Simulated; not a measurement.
**SnH2+ (doublet): correlated methods under varied settings at distance Sn1–H2 = 3.041 Å**

What do other methods and options give for SnH2+ (doublet) at this geometry, and how long do they take?

Program: an electronic-structure code, Gaussian basis. Level of theory: the settings change from run to run. These are calculated values, not measurements.

25 further runs of the same task are left out: 6 for a known fault of the program, 19 that didn't finish.

**1. The geometry**

The geometry derives from a PBE0/def2-TZVP stationary point (not a proven minimum). One bond is set to the value named and the two fragments are kept rigid. No spin-orbit coupling is included. Elements past krypton take def2 core potentials.

3 atoms, charge 1, spin multiplicity 2.

Atoms are counted from 1 here; the program's logs count them from 0.

Bond lengths: Sn1–H3 1.655 Å.

Coordinates:

```csv
atom,x (Å),y (Å),z (Å)
Sn1,0.0000,0.0000,0.4619
H2,0.0000,0.0000,-2.5791
H3,0.0000,0.0000,2.1173
```

**2. CCSD/def2-SVP**

Contents of in.yaml:

```yaml
crystal:
  periodic: [false, false, false]
  atoms:
    - {symbol: Sn, position_ang: [0.000000, 0.000000, 0.461867]}
    - {symbol: H, position_ang: [0.000000, 0.000000, -2.579133]}
    - {symbol: H, position_ang: [0.000000, 0.000000, 2.117267]}
basis:
  gaussian: {orbitals: def2-SVP, point_charges: [{charge: -1.00, position_ang: [4.029, 0.239, 0.576]}]}
total_charge: 1
magnetization: {spin_polarized: true, initial_magnetization: 1}
hamiltonian: {xc: {name: PBE}, pseudopotentials: {relativity: scalar}}
correlation: {method: ccsd, electrons: outside_noble_gas}
```

The run is started by

```sh
> dft run in.yaml --threads 1 --pin off --events-out ev --progress --plain --max-ram 2393MiB
```

Output:

```text
Functional definition: PBE
  name "PBE"
  cite "Perdew, Burke & Ernzerhof, Phys. Rev. Lett. 77, 3865 (1996) doi:10.1103/PhysRevLett.77.3865"
  parent pbe
  parameter kappa = 0.804
  parameter beta = 0.06672455060314922
  exchange = pbe_x(kappa = kappa, mu = beta*pi^2/3)
  correlation = pbe_c(beta = beta)
444 factors; integrals over basis functions are off by at most 5.3e-4 eV
mean field evaluation 1: about -5855.1879 eV, gradient 9.8e0 eV
mean field evaluation 2: about -5855.1841 eV, gradient 9.8e0 eV
mean field evaluation 4: about -5856.0761 eV, gradient 1.5e0 eV
mean field evaluation 8: about -5856.1008 eV, gradient 1.1e-1 eV
mean field evaluation 16: about -5856.1009 eV, gradient 2.9e-6 eV
mean field -5856.10092577 eV, -215.2077396144 hartree, gradient 2.9e-6 eV, S^2 0.750714; 0 other end points of the search recorded, 0 dependent functions left out
9 core orbitals not correlated: weight in the atoms' cores, before any rotation towards them, 0.998 or more for the frozen orbitals, at most 0.001 for the correlated occupied ones
reference -5830.58039961 eV, -214.2698775762 hartree; 3, 2 occupied and 24, 25 virtual orbitals, 444 factors
second order -1.37612129 eV of doubles, -0.16110776 eV of singles
cycle   1  -1.86626907 eV  change   -3.3e-1 eV  update   5.5e-2
cycle   2  -2.02079491 eV  change   -1.5e-1 eV  update   2.2e-2
cycle   3  -2.02546668 eV  change   -4.7e-3 eV  update   5.1e-3
cycle   4  -2.02647012 eV  change   -1.0e-3 eV  update   1.5e-3
cycle   5  -2.02632943 eV  change    1.4e-4 eV  update   6.5e-4
cycle   6  -2.02618432 eV  change    1.5e-4 eV  update   3.2e-4
cycle   7  -2.02627599 eV  change   -9.2e-5 eV  update   1.9e-4
cycle   8  -2.02633622 eV  change   -6.0e-5 eV  update   1.1e-4
cycle   9  -2.02629352 eV  change    4.3e-5 eV  update   5.9e-5
cycle  10  -2.02630713 eV  change   -1.4e-5 eV  update   4.0e-5
cycle  11  -2.02630663 eV  change    4.9e-7 eV  update   2.7e-5
cycle  12  -2.02631174 eV  change   -5.1e-6 eV  update   1.2e-5
cycle  13  -2.02630425 eV  change    7.5e-6 eV  update   4.0e-6
cycle  14  -2.02630312 eV  change    1.1e-6 eV  update   1.7e-6
Total energy: -5832.60670272 eV, -214.3443428423 hartree
Relativity: scalar
```

Run time: 0.93 s. Hardware: 1 thread of Intel Xeon Platinum 8488C, shared host.

From the report: ⟨S²⟩ of the determinant 0.751 (pure doublet: 0.75); correlation -2.0263 eV; T1 0.030; largest double amplitude 0.07. The orbitals are Kohn-Sham ones, so correlation energy and T1 don't compare with those on Hartree-Fock orbitals.

**3. HF/def2-mTZVP**

Contents of in.yaml:

```yaml
crystal:
  periodic: [false, false, false]
  atoms:
    - {symbol: Sn, position_ang: [0.000000, 0.000000, 0.461867]}
    - {symbol: H, position_ang: [0.000000, 0.000000, -2.579133]}
    - {symbol: H, position_ang: [0.000000, 0.000000, 2.117267]}
basis:
  gaussian: {orbitals: def2-mTZVP, point_charges: [{charge: 1.00, position_ang: [4.813, 0.216, -0.634]}]}
total_charge: 1
magnetization: {spin_polarized: false, initial_magnetization: 1}
hamiltonian: {xc: hf}
output: {forces: true, orbitals: {seedname: orbitals}}
```

The command is unchanged.

Output:

```text
Functional definition: HF
  name "HF"
  cite "Fock, Z. Phys. 61, 126 (1930) doi:10.1007/BF01340294"
  parent pbe
  exchange = exact_x
  correlation = 0
504 factors; integrals over basis functions are off by at most 2.7e-4 eV
mean field evaluation 1: about -5823.1149 eV, gradient 8.3e0 eV
mean field evaluation 2: about -5823.1413 eV, gradient 8.3e0 eV
mean field evaluation 4: about -5824.2797 eV, gradient 8.5e-1 eV
mean field evaluation 8: about -5824.2885 eV, gradient 3.3e-1 eV
mean field evaluation 16: about -5817.5865 eV, gradient 1.1e1 eV
mean field -5824.29215403 eV, -214.0387888136 hartree, gradient 2.6e-5 eV, S^2 0.750000; 0 other end points of the search recorded, 0 dependent functions left out
the calculation of the forces begins
reference -5824.29215403 eV, -214.0387888136 hartree; 12, 11 occupied and 30, 31 virtual orbitals, 504 factors
Total energy: -5824.29215403 eV, -214.0387888136 hartree
Atom 0 at     0.000000     0.000000     0.461867 Å, force    -0.402627    -0.018069    -1.061981 eV/Å
Atom 1 at     0.000000     0.000000    -2.579133 Å, force    -0.011999    -0.000539    -0.272360 eV/Å
Atom 2 at     0.000000     0.000000     2.117267 Å, force    -0.126945    -0.005697     1.493732 eV/Å
Dipole moment:    -0.171998    -0.007719     0.129945 e Å
```

Wall time 0.57 s (1 thread of Intel Xeon Platinum 8488C, shared host).

**4. BCCD on UHF/def2-SVP**

Contents of in.yaml:

```yaml
crystal:
  periodic: [false, false, false]
  atoms:
    - {symbol: Sn, position_ang: [0.000000, 0.000000, 0.461867]}
    - {symbol: H, position_ang: [0.000000, 0.000000, -2.579133]}
    - {symbol: H, position_ang: [0.000000, 0.000000, 2.117267]}
basis:
  gaussian: {orbitals: def2-SVP}
total_charge: 1
magnetization: {spin_polarized: true, initial_magnetization: 1}
correlation: {method: bccd, electrons: outside_noble_gas}
scf: {lower_state_search: light}
output: {forces: true}
```

Launched as before.

Output:

```text
Functional definition: HF
  name "HF"
  cite "Fock, Z. Phys. 61, 126 (1930) doi:10.1007/BF01340294"
  parent pbe
  exchange = exact_x
  correlation = 0
444 factors; integrals over basis functions are off by at most 5.3e-4 eV
mean field evaluation 1: about -5826.1303 eV, gradient 6.9e0 eV
mean field evaluation 2: about -5826.1427 eV, gradient 6.9e0 eV
mean field evaluation 4: about -5827.1259 eV, gradient 7.4e-1 eV
mean field evaluation 8: about -5827.1386 eV, gradient 4.4e-3 eV
mean field evaluation 16: about -5827.1218 eV, gradient 2.6e-1 eV
mean field evaluation 32: about -5827.1383 eV, gradient 4.0e-2 eV
mean field evaluation 64: about -5825.0831 eV, gradient 6.2e-4 eV
mean field evaluation 96: about -5822.1782 eV, gradient 8.3e0 eV
mean field evaluation 128: about -5825.6088 eV, gradient 6.7e-3 eV
mean field evaluation 160: about -5823.4372 eV, gradient 3.2e-4 eV
mean field evaluation 192: about -5825.0871 eV, gradient 3.5e-1 eV
mean field -5827.13859756 eV, -214.1433936840 hartree, gradient 2.3e-6 eV, S^2 0.751366; 7 other end points of the search recorded, 0 dependent functions left out
determinant -5827.13859756 eV, -214.1433936840 hartree, with singles and doubles -5828.96935934 eV, -214.2106729384 hartree
determinant -5825.60878014 eV, -214.0871739308 hartree, with singles and doubles -5826.94375171 eV, -214.1362332310 hartree
determinant -5825.08308500 eV, -214.0678549907 hartree, with singles and doubles -5826.57888722 eV, -214.1228247084 hartree
determinant -5824.83384541 eV, -214.0586956045 hartree, with singles and doubles -5826.29131277 eV, -214.1122565423 hartree
9 core orbitals not correlated: weight in the atoms' cores, before any rotation towards them, 0.999 or more for the frozen orbitals, at most 0.001 for the correlated occupied ones
reference -5827.13859756 eV, -214.1433936840 hartree; 3, 2 occupied and 24, 25 virtual orbitals, 444 factors
second order -1.31699390 eV of doubles, -0.00000000 eV of singles
cycle   1  -1.82624312 eV  change   -3.8e-2 eV  update   1.1e-2
cycle   2  -1.82868243 eV  change   -2.4e-3 eV  update   4.1e-3
cycle   3  -1.82999936 eV  change   -1.3e-3 eV  update   1.3e-3
cycle   4  -1.83045972 eV  change   -4.6e-4 eV  update   5.2e-4
cycle   5  -1.83058264 eV  change   -1.2e-4 eV  update   2.7e-4
cycle   6  -1.83058806 eV  change   -5.4e-6 eV  update   1.2e-4
cycle   7  -1.83057184 eV  change    1.6e-5 eV  update   5.5e-5
cycle   8  -1.83057111 eV  change    7.3e-7 eV  update   1.7e-5
cycle   9  -1.83057356 eV  change   -2.5e-6 eV  update   6.1e-6
cycle  10  -1.83057501 eV  change   -1.4e-6 eV  update   2.2e-6
cycle  11  -1.83057522 eV  change   -2.2e-7 eV  update   7.2e-7
cycle  12  -1.83057513 eV  change    9.1e-8 eV  update   2.2e-7
cycle  13  -1.83057509 eV  change    4.6e-8 eV  update   8.5e-8
the calculation of the forces begins
Total energy: -5828.96917265 eV, -214.2106660777 hartree
Atom 0 at     0.000000     0.000000     0.461867 Å, force    -0.000000     0.000000    -1.583186 eV/Å
Atom 1 at     0.000000     0.000000    -2.579133 Å, force     0.000000     0.000000    -0.198553 eV/Å
Atom 2 at     0.000000     0.000000     2.117267 Å, force     0.000000    -0.000000     1.781740 eV/Å
Dipole moment:    -0.000000    -0.000000     0.073866 e Å
```

Wall time 1.8 s (1 thread of Intel Xeon Platinum 8488C, shared host).

From the report: ⟨S²⟩ of the determinant 0.751 (pure doublet: 0.75); correlation -1.8306 eV; largest double amplitude 0.07.

**5. NEVPT2(3,2)/def2-SVP**

Contents of in.yaml:

```yaml
crystal:
  periodic: [false, false, false]
  atoms:
    - {symbol: Sn, position_ang: [0.000000, 0.000000, 0.461867]}
    - {symbol: H, position_ang: [0.000000, 0.000000, -2.579133]}
    - {symbol: H, position_ang: [0.000000, 0.000000, 2.117267]}
basis:
  gaussian: {orbitals: def2-SVP}
total_charge: 1
magnetization: {spin_polarized: false, initial_magnetization: 1}
correlation: {method: sc_nevpt2, electrons: outside_noble_gas, active_space: {window: {electrons: 3, orbitals: 2}}}
```

Same command.

Output:

```text
Functional definition: HF
  name "HF"
  cite "Fock, Z. Phys. 61, 126 (1930) doi:10.1007/BF01340294"
  parent pbe
  exchange = exact_x
  correlation = 0
444 factors; integrals over basis functions are off by at most 5.3e-4 eV
mean field evaluation 1: about -5826.0376 eV, gradient 8.0e0 eV
mean field evaluation 2: about -5826.0502 eV, gradient 8.0e0 eV
mean field evaluation 4: about -5827.1276 eV, gradient 8.0e-1 eV
mean field evaluation 8: about -5827.1325 eV, gradient 2.5e-1 eV
mean field evaluation 16: about -5823.3357 eV, gradient 3.3e-1 eV
mean field evaluation 32: about -5820.3564 eV, gradient 1.0e1 eV
mean field -5827.13320251 eV, -214.1431954196 hartree, gradient 3.4e-6 eV, S^2 0.750000; 3 other end points of the search recorded, 0 dependent functions left out
reference -5827.13320251 eV, -214.1431954196 hartree; 12, 11 occupied and 24, 25 virtual orbitals, 444 factors
state -5827.13320251 eV, -214.1431954196 hartree
state -5827.13320251 eV, -214.1431954196 hartree; corrected -5828.36901515 eV, -214.1886106964 hartree
WARN: 1 active orbitals are nearly empty or full. The corrections depend on them more than the energy does, and are more stable in an active space without them
Total energy: -5828.36901515 eV, -214.1886106964 hartree
```

Run time: 0.99 s. Hardware: 1 thread of Intel Xeon Platinum 8488C, shared host.

From the report: 2 determinants; active occupations 2.00, 1.00. The report marks this result as in doubt.

**6. CASSCF(3,10)/def2-SVP**

in.yaml: that of step 5 with these lines changed.

```diff
@@ -10,2 +10,3 @@
 magnetization: {spin_polarized: false, initial_magnetization: 1}
-correlation: {method: sc_nevpt2, electrons: outside_noble_gas, active_space: {window: {electrons: 3, orbitals: 2}}}
+correlation: {active_space: {window: {electrons: 3, orbitals: 10}}}
+scf: {lower_state_search: off}
```

Same command.

Output:

```text
Functional definition: HF
  name "HF"
  cite "Fock, Z. Phys. 61, 126 (1930) doi:10.1007/BF01340294"
  parent pbe
  exchange = exact_x
  correlation = 0
these checks for a lower state are left out or cut short: stability, starts, cluster_reference, orbital_swaps, neighbouring_geometries, increment
444 factors; integrals over basis functions are off by at most 5.3e-4 eV
mean field evaluation 1: about -5826.0376 eV, gradient 8.0e0 eV
mean field evaluation 2: about -5826.0502 eV, gradient 8.0e0 eV
mean field evaluation 4: about -5827.1276 eV, gradient 8.0e-1 eV
mean field evaluation 8: about -5827.1325 eV, gradient 2.5e-1 eV
mean field -5827.13320251 eV, -214.1431954196 hartree, gradient 3.4e-6 eV, S^2 0.750000; 0 other end points of the search recorded, 0 dependent functions left out
reference -5827.13320251 eV, -214.1431954196 hartree; 12, 11 occupied and 24, 25 virtual orbitals, 444 factors
state -5827.99638850 eV, -214.1749169197 hartree
Total energy: -5827.99638850 eV, -214.1749169197 hartree
Checks for a lower state left out: stability, starts, cluster_reference, orbital_swaps, neighbouring_geometries, increment
```

Wall time 3.4 s (1 thread of Intel Xeon Platinum 8488C, shared host).

From the report: 450 determinants; active occupations 1.91, 1.00, 0.04, 0.04, 0.01, 0.00, 0.00, 0.00, 0.00, 0.00.

**7. BCCD(T) on ROHF/def2-SVP**

in.yaml: that of step 6 with these lines changed.

```diff
@@ -10,3 +10,3 @@
 magnetization: {spin_polarized: false, initial_magnetization: 1}
-correlation: {active_space: {window: {electrons: 3, orbitals: 10}}}
-scf: {lower_state_search: off}
+correlation: {method: bccd_t, electrons: all}
+output: {forces: true}
```

Same command.

Output:

```text
Functional definition: HF
  name "HF"
  cite "Fock, Z. Phys. 61, 126 (1930) doi:10.1007/BF01340294"
  parent pbe
  exchange = exact_x
  correlation = 0
444 factors; integrals over basis functions are off by at most 5.3e-4 eV
mean field evaluation 1: about -5826.0376 eV, gradient 8.0e0 eV
mean field evaluation 2: about -5826.0502 eV, gradient 8.0e0 eV
mean field evaluation 4: about -5827.1276 eV, gradient 8.0e-1 eV
mean field evaluation 8: about -5827.1325 eV, gradient 2.5e-1 eV
mean field evaluation 16: about -5827.1271 eV, gradient 8.4e-1 eV
mean field evaluation 32: about -5823.4879 eV, gradient 1.2e0 eV
mean field evaluation 64: about -5823.3309 eV, gradient 9.5e-3 eV
mean field -5827.13320251 eV, -214.1431954196 hartree, gradient 3.4e-6 eV, S^2 0.750000; 3 other end points of the search recorded, 0 dependent functions left out
mean field evaluation 96: about -5827.1327 eV, gradient 1.4e-1 eV
determinant -5827.13320251 eV, -214.1431954196 hartree, with singles and doubles -5830.03279081 eV, -214.2497533240 hartree
determinant -5823.33090203 eV, -214.0034634543 hartree, with singles and doubles -5827.94838755 eV, -214.1731529171 hartree
reference -5827.13320251 eV, -214.1431954196 hartree; 12, 11 occupied and 24, 25 virtual orbitals, 444 factors
second order -2.37936244 eV of doubles, -0.00295733 eV of singles
cycle   1  -2.89957295 eV  change   -2.9e-1 eV  update   1.3e-2
cycle   2  -2.90526693 eV  change   -5.7e-3 eV  update   4.9e-3
cycle   3  -2.90662476 eV  change   -1.4e-3 eV  update   1.7e-3
cycle   4  -2.90739513 eV  change   -7.7e-4 eV  update   6.7e-4
cycle   5  -2.90745113 eV  change   -5.6e-5 eV  update   3.3e-4
cycle   6  -2.90740454 eV  change    4.7e-5 eV  update   1.5e-4
cycle   7  -2.90737490 eV  change    3.0e-5 eV  update   6.5e-5
cycle   8  -2.90737241 eV  change    2.5e-6 eV  update   2.6e-5
cycle   9  -2.90738555 eV  change   -1.3e-5 eV  update   1.0e-5
cycle  10  -2.90738739 eV  change   -1.8e-6 eV  update   3.3e-6
perturbative correction -0.06613187 eV, -0.0024303013 hartree
the calculation of the forces begins
Total energy: -5830.10672177 eV, -214.2524702367 hartree
Atom 0 at     0.000000     0.000000     0.461867 Å, force     0.000000     0.000000    -1.420559 eV/Å
Atom 1 at     0.000000     0.000000    -2.579133 Å, force     0.000000    -0.000000    -0.192495 eV/Å
Atom 2 at     0.000000     0.000000     2.117267 Å, force     0.000000     0.000000     1.613054 eV/Å
Dipole moment:    -0.000000    -0.000000     0.075367 e Å
```

It took 6.5 s on 1 thread of Intel Xeon Platinum 8488C, shared host.

From the report: correlation -2.9735 eV; largest double amplitude 0.07.

**8. The runs in one table**

Where basis and cores are those of an earlier FCI/def2-SVP run (-5828.9984 eV), and the state is the same kind, the miss against it is given. † marks a result that the program doubts.

```csv
level,correlated,functions,energy (eV),from FCI (meV),time
"CCSD/def2-SVP (beside a point charge, on PBE orbitals, relativity set)",outside noble gas,36,-5832.6067,,0.93 s
HF/def2-mTZVP (beside a point charge),,42,-5824.2922,,0.57 s
BCCD on UHF/def2-SVP,outside noble gas,36,-5828.9692,29.2,1.8 s
"NEVPT2(3,2)/def2-SVP †",outside noble gas,36,-5828.3690,629.4,0.99 s
"CASSCF(3,10)/def2-SVP",,36,-5827.9964,1002.0,3.4 s
BCCD(T) on ROHF/def2-SVP,all,36,-5830.1067,,6.5 s
```

**9. Outcome**

| quantity | value |
| --- | --- |
| runs | 6 |
| quickest | HF/def2-mTZVP (beside a point charge), 0.57 s |
| slowest | BCCD(T) on ROHF/def2-SVP, 6.5 s |

**Reading.** Total energies in different bases, with other cores or another treatment of relativity can't be set against each other. BCCD(T) on ROHF/def2-SVP took 11 times as long as HF/def2-mTZVP (beside a point charge); the jobs differ in more than the method. Among the correlated runs with a miss given, it spans +29 to +629 meV. Hartree-Fock, CASSCF and CASCI lack dynamic correlation by design.
